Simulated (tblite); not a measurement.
# C2H5N (aziridine): IPEA1-xTB

Aim: the electronic atomisation energy of C2H5N (aziridine) at IPEA1-xTB, from 4 runs. Input form: a Python script.

Program for the calculation: tblite 0.8.0.

12 further runs of the same task are left out: 12 set aside as unsound or not needed.

**What was measured.**

From CRC Handbook of Chemistry and Physics, for the gas at 298.15 K: atomisation enthalpy 2869.67 kJ/mol.

The results are compared with them further down.

### 1 The system as given

C2H5N: 8 atoms, total charge 0, spin state singlet. As SMILES, `C1CN1`. The coordinates come from a PBE0-D4/def2-TZVP relaxation.

Bond lengths: C1–C2 1.474 Å, C1–N3 1.458 Å, C2–N3 1.458 Å, C1–H4 1.085 Å, C1–H5 1.084 Å, C2–H6 1.084 Å, C2–H7 1.085 Å, N3–H8 1.013 Å. Some angles: C1–C2–N3 59.6°, C2–C1–N3 59.6°, C1–N3–C2 60.7°, C1–C2–H6 119.8°, C1–C2–H7 117.8°, N3–C2–H6 114.9°, N3–C2–H7 118.8°, C2–C1–H4 117.8°, C2–C1–H5 119.8°, N3–C1–H4 118.8°.

### 2 Energy and gradient at IPEA1-xTB

The input, run.py:

```python
import json
import numpy as np
from tblite.interface import Calculator

symbols = ["C", "C", "N", "H", "H", "H", "H", "H"]
numbers = np.array([6, 6, 7, 1, 1, 1, 1, 1])
positions = np.array([  # bohr
    [-0.835164, 0.704603, -0.995186],
    [1.326248, 0.078046, 0.647571],
    [-1.221538, -0.716660, 1.333863],
    [-0.990009, -0.276372, -2.789803],
    [-1.606948, 2.602814, -0.985417],
    [2.136676, 1.517488, 1.860076],
    [2.657144, -1.333618, -0.017877],
    [-1.466409, -2.576283, 0.946791],
])

calc = Calculator("IPEA1-xTB", numbers, positions, charge=0, uhf=0)
calc.set("accuracy", 0.1)
calc.add("spin-polarization", 1.0)
result = calc.singlepoint()

print(f"E(total): {result.get('energy') * 2625.4996:.8f} kJ/mol")
eps = np.atleast_2d(result.get("orbital-energies")) * 27.211386
occ = np.atleast_2d(result.get("orbital-occupations"))
filled = occ.sum(axis=0) if eps.shape[0] == 1 else occ[0]
homo = np.nonzero(filled > 0.5)[0].max()
print("  MO   occupation   energy/eV")
for i in range(max(0, homo - 4), min(eps.shape[1], homo + 5)):
    print(f"{i + 1:4d} {filled[i]:10.4f} {eps[0, i]:12.4f}")
mu = result.get("dipole") * 2.541746
print(f"dipole: {np.linalg.norm(mu):.4f} D, components " + " ".join(f"{c:.4f}" for c in mu))
q = result.get("charges")
g = result.get("gradient")
print("atom     charge      dE/dx        dE/dy        dE/dz   (Eh/bohr)")
for i, s in enumerate(symbols):
    print(f"{s:<2}{i + 1:<3} {q[i]:9.4f} {g[i, 0]:12.7f} {g[i, 1]:12.7f} {g[i, 2]:12.7f}")
print(f"gradient norm {np.linalg.norm(g):.6f} Eh/bohr")
out = {k: np.asarray(result.get(k)).tolist() for k in ("energy", "gradient", "charges", "dipole", "orbital-energies", "orbital-occupations")}
out.update(symbols=symbols, positions=(positions * 0.529177210903).tolist())
json.dump(out, open("results.json", "w"))
```

Started as:

```console
$ python run.py
```

The program printed:

```text
------------------------------------------------------------
  cycle        total energy    energy error   density error
------------------------------------------------------------
      1     -11.27519845681  -1.1456078E+01   3.6732418E-01
      2     -11.38610175338  -1.1090330E-01   2.1395818E-01
      3     -11.37510975247   1.0992001E-02   1.0693097E-01
      4     -11.41183738789  -3.6727635E-02   1.2950361E-02
      5     -11.41231530807  -4.7792017E-04   7.4486778E-04
      6     -11.41231610601  -7.9794166E-07   4.0518506E-04
      7     -11.41231707347  -9.6745685E-07   1.3397455E-04
      8     -11.41231717000  -9.6536780E-08   9.4179892E-06
      9     -11.41231717063  -6.2587802E-10   4.3075233E-06
     10     -11.41231717075  -1.2257395E-10   1.3367656E-07
------------------------------------------------------------

 total:                                   0.006 sec
E(total): -29963.03416688 kJ/mol
  MO   occupation   energy/eV
   5     1.0000     -15.5861
   6     1.0000     -13.8618
   7     1.0000     -13.5663
   8     1.0000     -13.0376
   9     1.0000     -11.5488
  10     0.0000      -5.8578
  11     0.0000      -0.5842
  12     0.0000       1.9866
  13     0.0000       4.3075
dipole: 2.1841 D, components 1.0466 -0.8692 -1.7086
atom     charge      dE/dx        dE/dy        dE/dz   (Eh/bohr)
C 1      0.0071    0.0007936   -0.0086676   -0.0018937
C 2      0.0071   -0.0014481   -0.0080101   -0.0036031
N 3     -0.3033   -0.0084440   -0.0023843    0.0102027
H 4      0.0395    0.0034277    0.0016720   -0.0019853
H 5      0.0308   -0.0006190    0.0036472    0.0007866
H 6      0.0308    0.0006749    0.0032679    0.0017821
H 7      0.0395    0.0016959    0.0021757   -0.0033014
H 8      0.1485    0.0039189    0.0082993   -0.0019880
gradient norm 0.022214 Eh/bohr
```

Run time: 0.22 s. Hardware: 1 thread of Arm Neoverse N1, shared host.

### 3 The C atom: a single-point energy at IPEA1-xTB

The input, script.py:

```python
"""IPEA1-xTB single point"""
import json
import numpy as np
from tblite.interface import Calculator

symbols = ["C"]
numbers = np.array([6])
positions = np.array([  # bohr
    [0.000000, 0.000000, 0.000000],
])

tb = Calculator("IPEA1-xTB", numbers, positions, charge=0, uhf=2)
tb.set("accuracy", 0.1)
tb.add("spin-polarization", 1.0)
result = tb.singlepoint()

print(f"Total energy: {result.get('energy'):.8f} Eh")
eps = np.atleast_2d(result.get("orbital-energies")) * 27.211386
occ = np.atleast_2d(result.get("orbital-occupations"))
filled = occ.sum(axis=0) if eps.shape[0] == 1 else occ[0]
homo = np.nonzero(filled > 0.5)[0].max()
print("  MO   occupation   energy/eV")
for i in range(max(0, homo - 4), min(eps.shape[1], homo + 5)):
    print(f"{i + 1:4d} {filled[i]:10.4f} {eps[0, i]:12.4f}")
mu = result.get("dipole") * 2.541746
print(f"Dipole moment: {np.linalg.norm(mu):.4f} D, components " + " ".join(f"{c:.4f}" for c in mu))
q = result.get("charges")
print("Charges:", " ".join(f"{s}{i + 1}={c:+.4f}" for i, (s, c) in enumerate(zip(symbols, q))))
out = {k: np.asarray(result.get(k)).tolist() for k in ("energy", "gradient", "charges", "dipole", "orbital-energies", "orbital-occupations")}
out.update(symbols=symbols, positions=(positions * 0.529177210903).tolist())
json.dump(out, open("results.json", "w"))
```

Run the same way, it converges to -1.93940 Eh (log not shown).

### 4 The H atom: the energy at IPEA1-xTB

The input, start.xyz:

```xyz
1
start geometry
H      0.000000     0.000000     0.000000
```

The input, run.py:

```python
"""IPEA1-xTB single point"""
import json
import numpy as np
from tblite.interface import Calculator
from tblite.interface import symbols_to_numbers

symbols = list(map(str, np.loadtxt("start.xyz", skiprows=2, usecols=0, dtype=str, ndmin=1)))
numbers = np.array(symbols_to_numbers(symbols))
positions = np.loadtxt("start.xyz", skiprows=2, usecols=(1, 2, 3), ndmin=2) / 0.5291772

calculator = Calculator("IPEA1-xTB", numbers, positions, charge=0, uhf=1)
calculator.set("verbosity", 0)
calculator.set("accuracy", 0.1)
calculator.add("spin-polarization", 1.0)
wfn = calculator.singlepoint()

print(f"Energy: {wfn.get('energy'):.8f} Eh")
eps = np.atleast_2d(wfn.get("orbital-energies")) * 27.211386
occ = np.atleast_2d(wfn.get("orbital-occupations"))
filled = occ.sum(axis=0) if eps.shape[0] == 1 else occ[0]
homo = np.nonzero(filled > 0.5)[0].max()
print(f"HOMO {eps[0, homo]:.4f} eV")
if homo + 1 < eps.shape[1]:
    print(f"LUMO {eps[0, homo + 1]:.4f} eV, gap {eps[0, homo + 1] - eps[0, homo]:.4f} eV")
mu = wfn.get("dipole") * 2.541746
print(f"|mu|: {np.linalg.norm(mu):.4f} D, components " + " ".join(f"{c:.4f}" for c in mu))
q = wfn.get("charges")
print("Charges:", " ".join(f"{s}{i + 1}={c:+.4f}" for i, (s, c) in enumerate(zip(symbols, q))))
out = {k: np.asarray(wfn.get(k)).tolist() for k in ("energy", "gradient", "charges", "dipole", "orbital-energies", "orbital-occupations")}
out.update(symbols=symbols, positions=(positions * 0.529177210903).tolist())
json.dump(out, open("results.json", "w"))
```

Run the same way, it converges to -0.42249 Eh (log not shown).

### 5 The N atom: a single-point energy at IPEA1-xTB

The input, geom.xyz:

```xyz
1

N      0.000000     0.000000     0.000000
```

The input, xtb_job.py:

```python
import json
import numpy as np
from tblite.interface import Calculator
from tblite.interface import symbols_to_numbers

symbols = list(map(str, np.loadtxt("geom.xyz", skiprows=2, usecols=0, dtype=str, ndmin=1)))
numbers = np.array(symbols_to_numbers(symbols))
positions = np.loadtxt("geom.xyz", skiprows=2, usecols=(1, 2, 3), ndmin=2) / 0.52917721

calc = Calculator("IPEA1-xTB", numbers, positions, charge=0, uhf=3)
calc.set("accuracy", 0.1)
calc.add("spin-polarization", 1.0)
wfn = calc.singlepoint()

print(f"Energy: {wfn.get('energy'):.8f} Eh")
eps = np.atleast_2d(wfn.get("orbital-energies")) * 27.211386
occ = np.atleast_2d(wfn.get("orbital-occupations"))
filled = occ.sum(axis=0) if eps.shape[0] == 1 else occ[0]
homo = np.nonzero(filled > 0.5)[0].max()
print("  MO   occupation   energy/eV")
for i in range(max(0, homo - 4), min(eps.shape[1], homo + 5)):
    print(f"{i + 1:4d} {filled[i]:10.4f} {eps[0, i]:12.4f}")
mu = wfn.get("dipole") * 2.541746
print(f"|mu|: {np.linalg.norm(mu):.4f} D, components " + " ".join(f"{c:.4f}" for c in mu))
q = wfn.get("charges")
print("Charges:", " ".join(f"{s}{i + 1}={c:+.4f}" for i, (s, c) in enumerate(zip(symbols, q))))
out = {k: np.asarray(wfn.get(k)).tolist() for k in ("energy", "gradient", "charges", "dipole", "orbital-energies", "orbital-occupations")}
out.update(symbols=symbols, positions=(positions * 0.529177210903).tolist())
json.dump(out, open("results.json", "w"))
```

Started as:

```console
$ python xtb_job.py
```

The program printed:

```text
------------------------------------------------------------
  cycle        total energy    energy error   density error
------------------------------------------------------------
      1     -3.471984086780  -3.4719841E+00   1.2247449E+00
      2     -3.471984086780  -4.4408921E-16   7.3484692E-01
      3     -3.471984086780   0.0000000E+00   4.4086407E-05
      4     -3.471984086780   4.4408921E-16   3.0838918E-13
------------------------------------------------------------

 total:                                   0.001 sec
Energy: -3.47198409 Eh
  MO   occupation   energy/eV
   1     1.0000     -26.2857
   2     1.0000     -16.5041
   3     1.0000     -16.5041
   4     1.0000     -16.5041
   5     0.0000      -8.1272
|mu|: 0.0000 D, components -0.0000 0.0000 0.0000
Charges: N1=+0.0000
```

Run time: 0.22 s. Hardware: 1 thread of Arm Neoverse N1, shared host.

### 6 Summary of results

Level: IPEA1-xTB.

```
                                     quantity         value
                       molecule: total energy  -11.41232 Eh
                      molecule: dipole moment        2.18 D
                        molecule: HOMO energy     -11.55 eV
                        molecule: LUMO energy      -5.86 eV
                      molecule: HOMO–LUMO gap       5.69 eV
           molecule: largest force on an atom    0.692 eV/Å
                         C atom: total energy   -1.93940 Eh
                        C atom: dipole moment        0.00 D
C atom: HOMO energy (as the program lists it)     -11.01 eV
C atom: LUMO energy (as the program lists it)      -4.73 eV
             C atom: largest force on an atom    0.000 eV/Å
                         H atom: total energy   -0.42249 Eh
                        H atom: dipole moment        0.00 D
H atom: HOMO energy (as the program lists it)     -12.47 eV
             H atom: largest force on an atom    0.000 eV/Å
                         N atom: total energy   -3.47198 Eh
                        N atom: dipole moment        0.00 D
N atom: HOMO energy (as the program lists it)     -16.50 eV
N atom: LUMO energy (as the program lists it)      -8.13 eV
             N atom: largest force on an atom    0.000 eV/Å
                electronic atomisation energy     53.038 eV
```

What this shows: Taking the molecule apart into free atoms costs 53.04 eV (1223 kcal/mol), before zero-point energy and without spin-orbit coupling. The largest force (molecule) is 0.69 eV/Å: the shape isn't a stationary point for this species at this level. With the thermal term of GFN1-xTB and the atoms' spin-orbit lowering this is an atomisation enthalpy of 4975 kJ/mol at 298 K; the measured one is 2870 kJ/mol (CRC Handbook of Chemistry and Physics), an error of +2105 kJ/mol. Tight-binding and semi-empirical models aren't fitted to free atoms, so this value can be far from the true one.
